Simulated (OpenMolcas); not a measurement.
# Re²⁺ among point charges: CASSCF and CASPT2 levels and susceptibility, part 2 of 2

How does a field of 3 point charges split the states of Re²⁺, and what χT follows?

OpenMolcas 26.06; ANO-RCC-VDZP, DKH2, active space 5 electrons in 5 orbitals (5d), orbitals: per spin and parity. Surroundings: 3 point charges of -3 e arranged as a planar triangle (D3h), 2.12 Å from the ion. Earlier steps stand in the parts before.

### Step 7. CASPT2: IPEA 0.25, imaginary shift 0.1 (closed shells correlated: 4f 5s 5p)

a.inp reads:

```
>>> COPY JOB001 $Project.JobIph
&CASPT2
Multistate=1 1
Frozen=23
IPEA=0.25
Imaginary=0.1
MaxIter=60
WThr=0.0 0.3 0.05
PrWF=0.5
NoMix
>>> COPY JOB002 $Project.JobIph
&CASPT2
Multistate=24 1 2 3 4 5 6 7 8 9 10 11 12 13 14 15 16 17 18 19 20 21 22
23 24
NoMult
Frozen=23
IPEA=0.25
Imaginary=0.1
MaxIter=60
WThr=0.0 0.3 0.05
PrWF=0.5
NoMix
>>> COPY JOB003 $Project.JobIph
&CASPT2
Multistate=75 1 2 3 4 5 6 7 8 9 10 11 12 13 14 15 16 17 18 19 20 21 22
23 24 25 26 27 28 29 30 31 32 33 34 35 36 37 38 39 40 41 42 43 44 45 46
47 48 49 50 51 52 53 54 55 56 57 58 59 60 61 62 63 64 65 66 67 68 69 70
71 72 73 74 75
NoMult
Frozen=23
IPEA=0.25
Imaginary=0.1
MaxIter=60
WThr=0.0 0.3 0.05
PrWF=0.5
NoMix
```

Command:

```
$ OMP_NUM_THREADS=1 MOLCAS_MEM=1689 MOLCAS_PROJECT=a pymolcas a.inp > a.log
```

Output:

```text
Orbital specifications:
      -----------------------

      Symmetry species                           1
                                                 a
      Frozen orbitals                           23
      Inactive orbitals                         11
      Active orbitals                            5
      Secondary orbitals                        29
      Deleted orbitals                           0
      Number of basis functions                 68
Type of calculation                        SS-CASPT2
      Fock operator                              state-specific
      IPEA shift                                 0.25
      Real shift                                 0.00
      Imaginary shift                            0.10
      The input orbitals will be transformed to quasi-canonical
Reference energy:      -16680.4865270274
      E2 (Non-variational):      -0.7908377413
      Shift correction:          -0.0001677275
      E2 (Variational):          -0.7910054688
      Total energy:          -16681.2775324962
      Residual norm:              0.0000000732
      Reference weight:           0.91800
      Contributions to the CASPT2 correlation energy
      Active & Virtual Only:         -0.0339115489
      One Inactive Excited:          -0.1664288133
      Two Inactive Excited:          -0.5904973791
::    CASPT2 Root  1     Total energy: -16681.27753250
Orbital specifications:
      -----------------------

      Symmetry species                           1
                                                 a
      Frozen orbitals                           23
      Inactive orbitals                         11
      Active orbitals                            5
      Secondary orbitals                        29
      Deleted orbitals                           0
      Number of basis functions                 68
Type of calculation                        SS-CASPT2
      Fock operator                              state-specific
      IPEA shift                                 0.25
      Real shift                                 0.00
      Imaginary shift                            0.10
      The input orbitals will be transformed to quasi-canonical
Reference energy:      -16680.5367687569
      E2 (Non-variational):      -0.8140599179
      Shift correction:          -0.0003864998
      E2 (Variational):          -0.8144464176
      Total energy:          -16681.3512151745
      Residual norm:              0.0000002535
      Reference weight:           0.90059
      Contributions to the CASPT2 correlation energy
      Active & Virtual Only:         -0.0587461769
      One Inactive Excited:          -0.1572742454
      Two Inactive Excited:          -0.5980394955
Reference energy:      -16680.5367687558
      E2 (Non-variational):      -0.8136444986
      Shift correction:          -0.0003811633
      E2 (Variational):          -0.8140256618
      Total energy:          -16681.3507944176
      Residual norm:              0.0000002580
      Reference weight:           0.90101
      Contributions to the CASPT2 correlation energy
      Active & Virtual Only:         -0.0584386259
      One Inactive Excited:          -0.1571947956
      Two Inactive Excited:          -0.5980110771
::    CASPT2 Root  1     Total energy: -16681.35121517
::    CASPT2 Root  2     Total energy: -16681.35079442
::    CASPT2 Root  3     Total energy: -16681.28864816
::    CASPT2 Root  4     Total energy: -16681.28863429
::    CASPT2 Root  5     Total energy: -16681.25858996
::    CASPT2 Root  6     Total energy: -16681.25673828
::    CASPT2 Root  7     Total energy: -16681.25464513
::    CASPT2 Root  8     Total energy: -16681.25462521
::    CASPT2 Root  9     Total energy: -16681.21599097
::    CASPT2 Root 10     Total energy: -16681.20064454
::    CASPT2 Root 11     Total energy: -16681.20084542
::    CASPT2 Root 12     Total energy: -16681.18688422
::    CASPT2 Root 13     Total energy: -16681.17507809
::    CASPT2 Root 14     Total energy: -16681.17614144
::    CASPT2 Root 15     Total energy: -16681.17612809
::    CASPT2 Root 16     Total energy: -16681.13114881
::    CASPT2 Root 17     Total energy: -16681.08434289
::    CASPT2 Root 18     Total energy: -16681.08430273
::    CASPT2 Root 19     Total energy: -16681.06555035
::    CASPT2 Root 20     Total energy: -16681.06417887
::    CASPT2 Root 21     Total energy: -16681.05303986
::    CASPT2 Root 22     Total energy: -16681.05313182
::    CASPT2 Root 23     Total energy: -16680.94930422
::    CASPT2 Root 24     Total energy: -16680.94915698
Orbital specifications:
      -----------------------

      Symmetry species                           1
                                                 a
      Frozen orbitals                           23
      Inactive orbitals                         11
      Active orbitals                            5
      Secondary orbitals                        29
      Deleted orbitals                           0
      Number of basis functions                 68
Type of calculation                        SS-CASPT2
      Fock operator                              state-specific
      IPEA shift                                 0.25
      Real shift                                 0.00
      Imaginary shift                            0.10
      The input orbitals will be transformed to quasi-canonical
Reference energy:      -16680.5058765180
      E2 (Non-variational):      -0.8171865426
      Shift correction:          -0.0003578438
      E2 (Variational):          -0.8175443864
      Total energy:          -16681.3234209043
      Residual norm:              0.0000009238
      Reference weight:           0.90098
      Contributions to the CASPT2 correlation energy
      Active & Virtual Only:         -0.0633808656
      One Inactive Excited:          -0.1538926629
      Two Inactive Excited:          -0.5999130140
Reference energy:      -16680.5058765172
      E2 (Non-variational):      -0.8171920028
      Shift correction:          -0.0003580708
      E2 (Variational):          -0.8175500736
      Total energy:          -16681.3234265908
      Residual norm:              0.0000009552
      Reference weight:           0.90097
      Contributions to the CASPT2 correlation energy
      Active & Virtual Only:         -0.0633872524
      One Inactive Excited:          -0.1538915853
      Two Inactive Excited:          -0.5999131651
::    CASPT2 Root  1     Total energy: -16681.32342090
::    CASPT2 Root  2     Total energy: -16681.32342659
::    CASPT2 Root  3     Total energy: -16681.29752651
::    CASPT2 Root  4     Total energy: -16681.29752868
::    CASPT2 Root  5     Total energy: -16681.29359069
::    CASPT2 Root  6     Total energy: -16681.29563915
::    CASPT2 Root  7     Total energy: -16681.29562792
::    CASPT2 Root  8     Total energy: -16681.28502738
::    CASPT2 Root  9     Total energy: -16681.25713924
::    CASPT2 Root 10     Total energy: -16681.25714081
::    CASPT2 Root 11     Total energy: -16681.25717194
::    CASPT2 Root 12     Total energy: -16681.24340701
::    CASPT2 Root 13     Total energy: -16681.24188579
::    CASPT2 Root 14     Total energy: -16681.23580643
::    CASPT2 Root 15     Total energy: -16681.23573776
::    CASPT2 Root 16     Total energy: -16681.23734035
::    CASPT2 Root 17     Total energy: -16681.23731456
::    CASPT2 Root 18     Total energy: -16681.22492838
::    CASPT2 Root 19     Total energy: -16681.22487438
::    CASPT2 Root 20     Total energy: -16681.20771160
::    CASPT2 Root 21     Total energy: -16681.20725152
::    CASPT2 Root 22     Total energy: -16681.21510357
::    CASPT2 Root 23     Total energy: -16681.21231471
::    CASPT2 Root 24     Total energy: -16681.19581130
::    CASPT2 Root 25     Total energy: -16681.19583119
::    CASPT2 Root 26     Total energy: -16681.16881105
::    CASPT2 Root 27     Total energy: -16681.16909355
::    CASPT2 Root 28     Total energy: -16681.18249607
::    CASPT2 Root 29     Total energy: -16681.18249834
::    CASPT2 Root 30     Total energy: -16681.15285283
```

This run took 36 s in all on 1 thread, shared host.

SS-CASPT2: lowest energy less the reference's lowest, -0.8142 hartree; reference weights 0.892 to 0.918.

Spin-free states, with their symmetry labels:

| state | degeneracy | E (cm-1) | free-ion L (%) |
| --- | --- | --- | --- |
| 4E | 2 | 0 | F (74) |
| 2E | 2 | 6053 | F (42) |
| 2E | 2 | 11737 | G (75) |
| doublet | 2 | 12153 | F (45) |
| 2A1 | 1 | 12601 | D (52) |
| 4E | 2 | 13687 | D (44) |
| doublet | 1 | 14480 | F (49) |
| 6A1 | 1 | 16125 | S (100) |
| 4A2 | 1 | 20283 | G (66) |
| doublet | 2 | 20597 | H (38) |
| doublet | 1 | 20601 | H (45) |
| 4A1 | 1 | 20689 | G (65) |
| quartet | 2 | 21151 | F (87) |
| 2A2 | 1 | 23615 | F (99) |
| 2A1 | 1 | 23949 | F (100) |
| doublet | 2 | 24949 | H (92) |
| doublet | 2 | 25291 | D (71) |
| 2E | 2 | 27677 | G (52) |
| quartet | 1 | 29632 | D (84) |
| doublet | 1 | 29827 | H (39) |
| doublet | 1 | 30439 | H (53) |
| doublet | 1 | 31449 | F (38) |
| doublet | 1 | 31550 | F (41) |
| quartet | 2 | 32978 | G (100) |

With spin-orbit coupling:

```csv
E (cm-1),Degeneracy,2S+1,g
0,2,4,0.17 0.17 2.11
1480,2,4,0.00 0.00 1.82
3980,2,4,0.02 0.02 5.64
6460,2,4,0.02 0.02 9.58
8700,2,2,0.00 0.00 3.73
9710,2,2,1.14 1.30 1.30
12480,2,4,1.43 2.55 2.55
12790,2,2,0.07 0.07 5.63
14590,2,2,0.00 0.00 3.28
14720,2,2,0.04 0.04 6.67
15140,2,4,2.24 2.83 2.83
17160,2,2,0.02 0.02 1.38
17240,2,2,0.00 0.00 1.04
17360,2,2,0.00 0.00 5.12
17630,2,6,0.02 0.02 7.80
19310,2,2,1.97 1.97 1.99
20590,2,4,1.99 2.68 2.68
20960,2,4,0.00 0.00 3.16
21770,2,4,0.00 0.00 2.19
21830,2,4,2.24 2.24 2.39
22340,2,4,0.15 0.15 7.47
22900,2,4,2.04 2.04 2.81
23260,2,4,2.09 2.09 5.62
24310,2,4,0.72 1.66 1.66
```

Powder χT (cm³ K/mol): 0.14 at 2 K, 0.15 at 5 K, 0.15 at 10 K, 0.16 at 20 K, 0.18 at 50 K, 0.21 at 100 K, 0.25 at 150 K, 0.28 at 200 K, 0.32 at 250 K, 0.35 at 300 K.

### Step 8. The methods side by side

A. CASSCF
B. SS-CASPT2, IPEA 0.25, imaginary shift 0.1 (closed shells correlated: 4f 5s 5p)

| method | ground state | first state of that spin (cm-1) | first gap with spin-orbit (cm-1) | χT at 300 K |
| --- | --- | --- | --- | --- |
| A | 4E | 4E 13360 | 1553.3 | 0.35 |
| B | 4E | 4E 13690 | 1484.7 | 0.35 |

### Step 9. Results

What follows sums up all 2 parts.

| quantity | value |
| --- | --- |
| method | SS-CASPT2, IPEA 0.25, imaginary shift 0.1 (closed shells correlated: 4f 5s 5p) |
| spin-free ground state | 4E, 2-fold in its orbital part |
| first state of the same spin within the active space | 4E at 13700 cm⁻¹ |
| lowest level | 2-fold, g = 0.17, 0.17, 2.11 |
| next level | 1484.7 cm⁻¹ |
| χT at 300 K | 0.35 cm³ K/mol |
| effective moment at 300 K | 1.68 μB |

Cost by method:

| method | time of its own steps | time with the reference |
| --- | --- | --- |
| A. CASSCF | 29 s | 29 s |
| B. SS-CASPT2, IPEA 0.25, imaginary shift 0.1, +4f 5s 5p | 36 s | 65 s |

Times are of one thread on a shared host.

The spin-free ground state (4E) comes to 74 % from free-ion F terms and has less than the highest spin computed. χT at 300 K is 0.35, against 1.88 cm³ K/mol for the spin alone, so spin-orbit coupling lowers it. CASPT2 does not keep the components of a term degenerate, and the means are used. The field of point charges can differ much from that of real complexes. With metal d orbitals alone active, the gaps between spin states are rough; where two lie within a few thousand cm-1, their order is open. This is an electrostatic model: the charges have no orbitals.
